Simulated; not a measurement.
# ClF₃SW: a few steps of dynamics

What does ClF₃SW do in its first 20 fs with a Langevin thermostat, with the temperature set to 500 K?

Program: an electronic-structure code, Gaussian basis. Level of theory: revPBE/def2-SVP with D3(BJ) dispersion. These are calculated values, not measurements.

1 further run of the same task is left out (for a known fault of the program). Runs told in other sessions of the task aren't counted.

### 1 Structure used throughout

The structure was relaxed beforehand with PBE0-D4 in a triple-zeta def2 set. W takes the def2 core potential; no spin-orbit term is included.

SMILES `[F][W]([F])([F])(=[S])[Cl]`, 6 atoms, charge 0, spin multiplicity 1.

Atoms are counted from 1 here; the program's logs count them from 0.

Bond lengths: F1–W2 1.850 Å, W2–F3 1.853 Å, W2–F4 1.850 Å, W2–S5 2.090 Å, W2–Cl6 2.270 Å. Angles: F1–W2–F3 84.6°, F1–W2–F4 151.7°, F1–W2–S5 104.1°, F1–W2–Cl6 87.4°, F3–W2–F4 84.6°, F3–W2–S5 107.4°, F3–W2–Cl6 146.7°, F4–W2–S5 104.1°, F4–W2–Cl6 87.4°, S5–W2–Cl6 105.9°.

### 2 The run

in.yaml

```yaml
crystal:
  periodic: [false, false, false]
  atoms:
    - {symbol: F, position_ang: [-1.403990, 0.699423, -0.974900]}
    - {symbol: W, position_ang: [-0.016178, -0.060730, -0.017242]}
    - {symbol: F, position_ang: [-1.094747, -1.566893, 0.014740]}
    - {symbol: F, position_ang: [0.698319, -0.752593, 1.542176]}
    - {symbol: S, position_ang: [1.472091, -0.386636, -1.448278]}
    - {symbol: Cl, position_ang: [0.386506, 2.003629, 0.837303]}
basis:
  gaussian: {orbitals: def2-SVP}
hamiltonian: {xc: {name: revPBE}, dispersion: d3bj}
md: {timestep: 1 fs, n_steps: 20, ensemble: nvt_langevin, temperature: 500, initial_velocities: maxwell_boltzmann, friction: 0.01, seed: 997}
```

On the command line:

```
$ dft run in.yaml --threads 4 --pin off --events-out ev --progress --plain --max-ram 10444MiB
```

Standard output:

```text
Functional definition: revPBE
  name "revPBE"
  cite "Zhang & Yang, Phys. Rev. Lett. 80, 890 (1998) doi:10.1103/PhysRevLett.80.890"
  cite "Perdew, Burke & Ernzerhof, Phys. Rev. Lett. 77, 3865 (1996) doi:10.1103/PhysRevLett.77.3865"
  parameter kappa = 1.245
  parameter beta = 0.06672455060314922
  exchange = pbe_x(kappa = kappa, mu = beta*pi^2/3)
  correlation = pbe_c(beta = beta)
1151 factors; their error is unknown
mean field evaluation 1: about -33316.5255 eV, gradient 6.0e1 eV
mean field evaluation 2: about -33225.0380 eV, gradient 2.4e2 eV
mean field evaluation 4: about -33321.1143 eV, gradient 2.5e1 eV
mean field evaluation 8: about -33322.6649 eV, gradient 3.7e-1 eV
mean field evaluation 16: about -33322.5832 eV, gradient 1.3e-3 eV
mean field -33322.58322102 eV, -1224.5823465144 hartree, gradient 1.1e-5 eV, S^2 0.000000; 0 other end points of the search recorded, 0 dependent functions left out
the calculation of the forces begins
reference -33322.58330319 eV, -1224.5823495339 hartree; 37, 37 occupied and 73, 73 virtual orbitals, 1151 factors
md step     0: t =     0.00 fs  T =   416.7 K  F+E_penalty+E_count = -33323.00490201 eV  E_kin = 0.323150 eV  (32 SCF iters)
these checks for a lower state are left out or cut short: starts, cluster_reference, orbital_swaps, neighbouring_geometries, increment
1151 factors; their error is unknown
mean field -33322.57847423 eV, -1224.5821720729 hartree, gradient 1.8e-5 eV, S^2 0.000000; 0 other end points of the search recorded, 0 dependent functions left out
the calculation of the forces begins
reference -33322.57855638 eV, -1224.5821750921 hartree; 37, 37 occupied and 73, 73 virtual orbitals, 1151 factors
md step     1: t =     1.00 fs  T =   395.8 K  F+E_penalty+E_count = -33323.00010170 eV  E_kin = 0.306967 eV  (34 SCF iters, 3 dispersion substeps)
these checks for a lower state are left out or cut short: starts, cluster_reference, orbital_swaps, neighbouring_geometries, increment
1151 factors; their error is unknown
mean field evaluation 32: about -33322.5753 eV, gradient 2.8e-5 eV
mean field -33322.57526723 eV, -1224.5820542180 hartree, gradient 1.9e-5 eV, S^2 0.000000; 0 other end points of the search recorded, 0 dependent functions left out
the calculation of the forces begins
reference -33322.57534938 eV, -1224.5820572369 hartree; 37, 37 occupied and 73, 73 virtual orbitals, 1151 factors
md step     2: t =     2.00 fs  T =   466.7 K  F+E_penalty+E_count = -33322.99673102 eV  E_kin = 0.361946 eV  (33 SCF iters, 3 dispersion substeps)
these checks for a lower state are left out or cut short: starts, cluster_reference, orbital_swaps, neighbouring_geometries, increment
1151 factors; their error is unknown
mean field -33322.57435754 eV, -1224.5820207876 hartree, gradient 1.8e-5 eV, S^2 0.000000; 0 other end points of the search recorded, 0 dependent functions left out
the calculation of the forces begins
reference -33322.57443970 eV, -1224.5820238067 hartree; 37, 37 occupied and 73, 73 virtual orbitals, 1151 factors
md step     3: t =     3.00 fs  T =   441.3 K  F+E_penalty+E_count = -33322.99553285 eV  E_kin = 0.342258 eV  (33 SCF iters, 3 dispersion substeps)
these checks for a lower state are left out or cut short: starts, cluster_reference, orbital_swaps, neighbouring_geometries, increment
1151 factors; their error is unknown
mean field -33322.57560301 eV, -1224.5820665576 hartree, gradient 2.0e-5 eV, S^2 0.000000; 0 other end points of the search recorded, 0 dependent functions left out
the calculation of the forces begins
reference -33322.57568518 eV, -1224.5820695775 hartree; 37, 37 occupied and 73, 73 virtual orbitals, 1151 factors
md step     4: t =     4.00 fs  T =   433.8 K  F+E_penalty+E_count = -33322.99640062 eV  E_kin = 0.336405 eV  (33 SCF iters, 3 dispersion substeps)
these checks for a lower state are left out or cut short: starts, cluster_reference, orbital_swaps, neighbouring_geometries, increment
1151 factors; their error is unknown
mean field -33322.57764173 eV, -1224.5821414792 hartree, gradient 2.0e-5 eV, S^2 0.000000; 0 other end points of the search recorded, 0 dependent functions left out
the calculation of the forces begins
reference -33322.57772393 eV, -1224.5821445001 hartree; 37, 37 occupied and 73, 73 virtual orbitals, 1151 factors
md step     5: t =     5.00 fs  T =   460.1 K  F+E_penalty+E_count = -33322.99797996 eV  E_kin = 0.356826 eV  (33 SCF iters, 3 dispersion substeps)
these checks for a lower state are left out or cut short: starts, cluster_reference, orbital_swaps, neighbouring_geometries, increment
1151 factors; their error is unknown
mean field -33322.57821933 eV, -1224.5821627055 hartree, gradient 2.0e-5 eV, S^2 0.000000; 0 other end points of the search recorded, 0 dependent functions left out
the calculation of the forces begins
reference -33322.57830157 eV, -1224.5821657279 hartree; 37, 37 occupied and 73, 73 virtual orbitals, 1151 factors
md step     6: t =     6.00 fs  T =   490.9 K  F+E_penalty+E_count = -33322.99806498 eV  E_kin = 0.380700 eV  (34 SCF iters, 3 dispersion substeps)
these checks for a lower state are left out or cut short: starts, cluster_reference, orbital_swaps, neighbouring_geometries, increment
1151 factors; their error is unknown
mean field evaluation 64: about -33322.6577 eV, gradient 5.4e0 eV
mean field -33322.57676745 eV, -1224.5821093500 hartree, gradient 2.0e-5 eV, S^2 0.000000; 0 other end points of the search recorded, 0 dependent functions left out
the calculation of the forces begins
reference -33322.57684973 eV, -1224.5821123739 hartree; 37, 37 occupied and 73, 73 virtual orbitals, 1151 factors
md step     7: t =     7.00 fs  T =   477.6 K  F+E_penalty+E_count = -33322.99611320 eV  E_kin = 0.370375 eV  (34 SCF iters, 3 dispersion substeps)
these checks for a lower state are left out or cut short: starts, cluster_reference, orbital_swaps, neighbouring_geometries, increment
1151 factors; their error is unknown
mean field -33322.57388969 eV, -1224.5820035945 hartree, gradient 2.0e-5 eV, S^2 0.000000; 0 other end points of the search recorded, 0 dependent functions left out
the calculation of the forces begins
reference -33322.57397203 eV, -1224.5820066202 hartree; 37, 37 occupied and 73, 73 virtual orbitals, 1151 factors
md step     8: t =     8.00 fs  T =   469.2 K  F+E_penalty+E_count = -33322.99267628 eV  E_kin = 0.363914 eV  (34 SCF iters, 3 dispersion substeps)
these checks for a lower state are left out or cut short: starts, cluster_reference, orbital_swaps, neighbouring_geometries, increment
1151 factors; their error is unknown
mean field -33322.56801038 eV, -1224.5817875337 hartree, gradient 1.9e-5 eV, S^2 0.000000; 0 other end points of the search recorded, 0 dependent functions left out
the calculation of the forces begins
reference -33322.56809276 eV, -1224.5817905611 hartree; 37, 37 occupied and 73, 73 virtual orbitals, 1151 factors
md step     9: t =     9.00 fs  T =   475.6 K  F+E_penalty+E_count = -33322.98622426 eV  E_kin = 0.368833 eV  (33 SCF iters, 3 dispersion substeps)
these checks for a lower state are left out or cut short: starts, cluster_reference, orbital_swaps, neighbouring_geometries, increment
1151 factors; their error is unknown
mean field -33322.55993431 eV, -1224.5814907436 hartree, gradient 2.0e-5 eV, S^2 0.000000; 0 other end points of the search recorded, 0 dependent functions left out
the calculation of the forces begins
reference -33322.56001673 eV, -1224.5814937725 hartree; 37, 37 occupied and 73, 73 virtual orbitals, 1151 factors
md step    10: t =    10.00 fs  T =   376.9 K  F+E_penalty+E_count = -33322.97761102 eV  E_kin = 0.292306 eV  (34 SCF iters, 3 dispersion substeps)
these checks for a lower state are left out or cut short: starts, cluster_reference, orbital_swaps, neighbouring_geometries, increment
1151 factors; their error is unknown
mean field evaluation 96: about -33322.5519 eV, gradient 2.6e-4 eV
mean field -33322.55188539 eV, -1224.5811949513 hartree, gradient 1.9e-5 eV, S^2 0.000000; 0 other end points of the search recorded, 0 dependent functions left out
the calculation of the forces begins
reference -33322.55196785 eV, -1224.5811979816 hartree; 37, 37 occupied and 73, 73 virtual orbitals, 1151 factors
md step    11: t =    11.00 fs  T =   316.3 K  F+E_penalty+E_count = -33322.96902080 eV  E_kin = 0.245313 eV  (34 SCF iters, 3 dispersion substeps)
these checks for a lower state are left out or cut short: starts, cluster_reference, orbital_swaps, neighbouring_geometries, increment
1151 factors; their error is unknown
mean field -33322.54444979 eV, -1224.5809216978 hartree, gradient 1.8e-5 eV, S^2 0.000000; 0 other end points of the search recorded, 0 dependent functions left out
the calculation of the forces begins
reference -33322.54453228 eV, -1224.5809247295 hartree; 37, 37 occupied and 73, 73 virtual orbitals, 1151 factors
md step    12: t =    12.00 fs  T =   310.5 K  F+E_penalty+E_count = -33322.96101862 eV  E_kin = 0.240840 eV  (33 SCF iters, 3 dispersion substeps)
these checks for a lower state are left out or cut short: starts, cluster_reference, orbital_swaps, neighbouring_geometries, increment
1151 factors; their error is unknown
mean field -33322.53674039 eV, -1224.5806383826 hartree, gradient 1.7e-5 eV, S^2 0.000000; 0 other end points of the search recorded, 0 dependent functions left out
the calculation of the forces begins
reference -33322.53682292 eV, -1224.5806414155 hartree; 37, 37 occupied and 73, 73 virtual orbitals, 1151 factors
md step    13: t =    13.00 fs  T =   298.5 K  F+E_penalty+E_count = -33322.95273186 eV  E_kin = 0.231518 eV  (32 SCF iters, 3 dispersion substeps)
these checks for a lower state are left out or cut short: starts, cluster_reference, orbital_swaps, neighbouring_geometries, increment
1151 factors; their error is unknown
mean field -33322.52840293 eV, -1224.5803319866 hartree, gradient 1.7e-5 eV, S^2 0.000000; 0 other end points of the search recorded, 0 dependent functions left out
the calculation of the forces begins
reference -33322.52848548 eV, -1224.5803350204 hartree; 37, 37 occupied and 73, 73 virtual orbitals, 1151 factors
md step    14: t =    14.00 fs  T =   292.5 K  F+E_penalty+E_count = -33322.94383596 eV  E_kin = 0.226854 eV  (32 SCF iters, 3 dispersion substeps)
these checks for a lower state are left out or cut short: starts, cluster_reference, orbital_swaps, neighbouring_geometries, increment
1151 factors; their error is unknown
mean field -33322.52053573 eV, -1224.5800428724 hartree, gradient 1.8e-5 eV, S^2 0.000000; 0 other end points of the search recorded, 0 dependent functions left out
the calculation of the forces begins
reference -33322.52061831 eV, -1224.5800459072 hartree; 37, 37 occupied and 73, 73 virtual orbitals, 1151 factors
md step    15: t =    15.00 fs  T =   279.7 K  F+E_penalty+E_count = -33322.93540910 eV  E_kin = 0.216900 eV  (32 SCF iters, 3 dispersion substeps)
these checks for a lower state are left out or cut short: starts, cluster_reference, orbital_swaps, neighbouring_geometries, increment
1151 factors; their error is unknown
mean field evaluation 128: about -33322.5964 eV, gradient 7.8e-3 eV
mean field -33322.51333960 eV, -1224.5797784194 hartree, gradient 1.7e-5 eV, S^2 0.000000; 0 other end points of the search recorded, 0 dependent functions left out
the calculation of the forces begins
reference -33322.51342219 eV, -1224.5797814548 hartree; 37, 37 occupied and 73, 73 virtual orbitals, 1151 factors
md step    16: t =    16.00 fs  T =   248.4 K  F+E_penalty+E_count = -33322.92766748 eV  E_kin = 0.192677 eV  (34 SCF iters, 3 dispersion substeps)
these checks for a lower state are left out or cut short: starts, cluster_reference, orbital_swaps, neighbouring_geometries, increment
1151 factors; their error is unknown
mean field -33322.50621460 eV, -1224.5795165805 hartree, gradient 1.7e-5 eV, S^2 0.000000; 0 other end points of the search recorded, 0 dependent functions left out
the calculation of the forces begins
reference -33322.50629720 eV, -1224.5795196163 hartree; 37, 37 occupied and 73, 73 virtual orbitals, 1151 factors
md step    17: t =    17.00 fs  T =   243.7 K  F+E_penalty+E_count = -33322.92008916 eV  E_kin = 0.189006 eV  (33 SCF iters, 3 dispersion substeps)
these checks for a lower state are left out or cut short: starts, cluster_reference, orbital_swaps, neighbouring_geometries, increment
1151 factors; their error is unknown
mean field -33322.49938486 eV, -1224.5792655923 hartree, gradient 1.7e-5 eV, S^2 0.000000; 0 other end points of the search recorded, 0 dependent functions left out
the calculation of the forces begins
reference -33322.49946747 eV, -1224.5792686281 hartree; 37, 37 occupied and 73, 73 virtual orbitals, 1151 factors
md step    18: t =    18.00 fs  T =   234.2 K  F+E_penalty+E_count = -33322.91285579 eV  E_kin = 0.181612 eV  (33 SCF iters, 3 dispersion substeps)
these checks for a lower state are left out or cut short: starts, cluster_reference, orbital_swaps, neighbouring_geometries, increment
1151 factors; their error is unknown
mean field -33322.49268916 eV, -1224.5790195298 hartree, gradient 1.7e-5 eV, S^2 0.000000; 0 other end points of the search recorded, 0 dependent functions left out
the calculation of the forces begins
reference -33322.49277177 eV, -1224.5790225657 hartree; 37, 37 occupied and 73, 73 virtual orbitals, 1151 factors
1151 factors; their error is unknown
mean field evaluation 160: about -33320.0845 eV, gradient 3.7e1 eV
mean field -33322.49268916 eV, -1224.5790195298 hartree, gradient 1.7e-5 eV, S^2 0.000000; 1 other end points of the search recorded, 0 dependent functions left out
the calculation of the forces begins
reference -33322.49277177 eV, -1224.5790225657 hartree; 37, 37 occupied and 73, 73 virtual orbitals, 1151 factors
md step    19: t =    19.00 fs  T =   240.7 K  F+E_penalty+E_count = -33322.90570604 eV  E_kin = 0.186689 eV  (32 SCF iters, 3 dispersion substeps)
these checks for a lower state are left out or cut short: starts, cluster_reference, orbital_swaps, neighbouring_geometries, increment
1151 factors; their error is unknown
mean field -33322.48651538 eV, -1224.5787926475 hartree, gradient 1.8e-5 eV, S^2 0.000000; 0 other end points of the search recorded, 0 dependent functions left out
the calculation of the forces begins
reference -33322.48659799 eV, -1224.5787956834 hartree; 37, 37 occupied and 73, 73 virtual orbitals, 1151 factors
1151 factors; their error is unknown
mean field evaluation 192: about -33322.5683 eV, gradient 4.5e-1 eV
mean field -33322.48651538 eV, -1224.5787926475 hartree, gradient 1.7e-5 eV, S^2 0.000000; 1 other end points of the search recorded, 0 dependent functions left out
the calculation of the forces begins
reference -33322.48659799 eV, -1224.5787956834 hartree; 37, 37 occupied and 73, 73 virtual orbitals, 1151 factors
md step    20: t =    20.00 fs  T =   256.3 K  F+E_penalty+E_count = -33322.89899719 eV  E_kin = 0.198764 eV  (34 SCF iters, 3 dispersion substeps)
Total energy: -33322.89907981 eV, -1224.5939541106 hartree
Atom 0 at    -1.429452     0.733604    -0.918215 Å, force     0.562018    -0.107890    -0.023880 eV/Å
Atom 1 at     0.030508    -0.078514    -0.005493 Å, force    -1.940876     0.517430     1.307204 eV/Å
Atom 2 at    -1.185777    -1.511759    -0.076979 Å, force     0.424540    -0.434302     0.228876 eV/Å
Atom 3 at     0.636092    -0.735475     1.695471 Å, force    -0.113275     0.113822    -1.218294 eV/Å
Atom 4 at     1.466818    -0.362844    -1.512035 Å, force     0.698974    -0.193647    -0.362572 eV/Å
Atom 5 at     0.312682     2.044066     0.825560 Å, force     0.368619     0.104588     0.068666 eV/Å
Dipole moment:     0.212919     0.016429    -0.077563 e Å
```

Run time: 28 s. Hardware: 4 threads of Arm Neoverse V2, shared host.

### 3 Frames and traces

Step by step, with energies from the first frame:

```csv
time (fs),T (K),potential (meV),W2–F4 (Å)
0.0,417,0.0,1.850
1.0,396,4.8,1.849
2.0,467,8.2,1.848
3.0,441,9.4,1.850
4.0,434,8.5,1.854
5.0,460,6.9,1.858
6.0,491,6.8,1.863
7.0,478,8.8,1.868
8.0,469,12.2,1.874
9.0,476,18.7,1.880
10.0,377,27.3,1.886
11.0,316,35.9,1.891
12.0,311,43.9,1.897
13.0,299,52.2,1.902
14.0,293,61.1,1.908
15.0,280,69.5,1.912
16.0,248,77.2,1.916
17.0,244,84.8,1.918
18.0,234,92.0,1.919
19.0,241,99.2,1.920
20.0,256,105.9,1.921
```

Positions (Å) and forces (eV/Å) at 20.0 fs:

```xyz
6

F    -1.429    0.734   -0.918    0.562   -0.108   -0.024
W     0.031   -0.079   -0.005   -1.941    0.517    1.307
F    -1.186   -1.512   -0.077    0.425   -0.434    0.229
F     0.636   -0.735    1.695   -0.113    0.114   -1.218
S     1.467   -0.363   -1.512    0.699   -0.194   -0.363
Cl    0.313    2.044    0.826    0.369    0.105    0.069
```

### 4 What came out

```
                         quantity                          value
                           length             20 steps of 1.0 fs
temperature, first and last frame                     417, 256 K
         temperature, second half  mean 282 K, from 234 to 377 K
           swing of the potential                        106 meV
                   range of W2–F4               1.848 to 1.921 Å
```

**Reading.** From 417 K at the start the temperature swings between 234 and 491 K: with 6 atoms it has no steady value yet; energy flows between kinetic and potential parts, and any thermostat adds or takes heat. The first value differs from the one set because the log counts other degrees of freedom than the draw of velocities did. W2–F4 swings most, by 0.07 Å; no bond breaks. A run of 20 fs gives no averages.
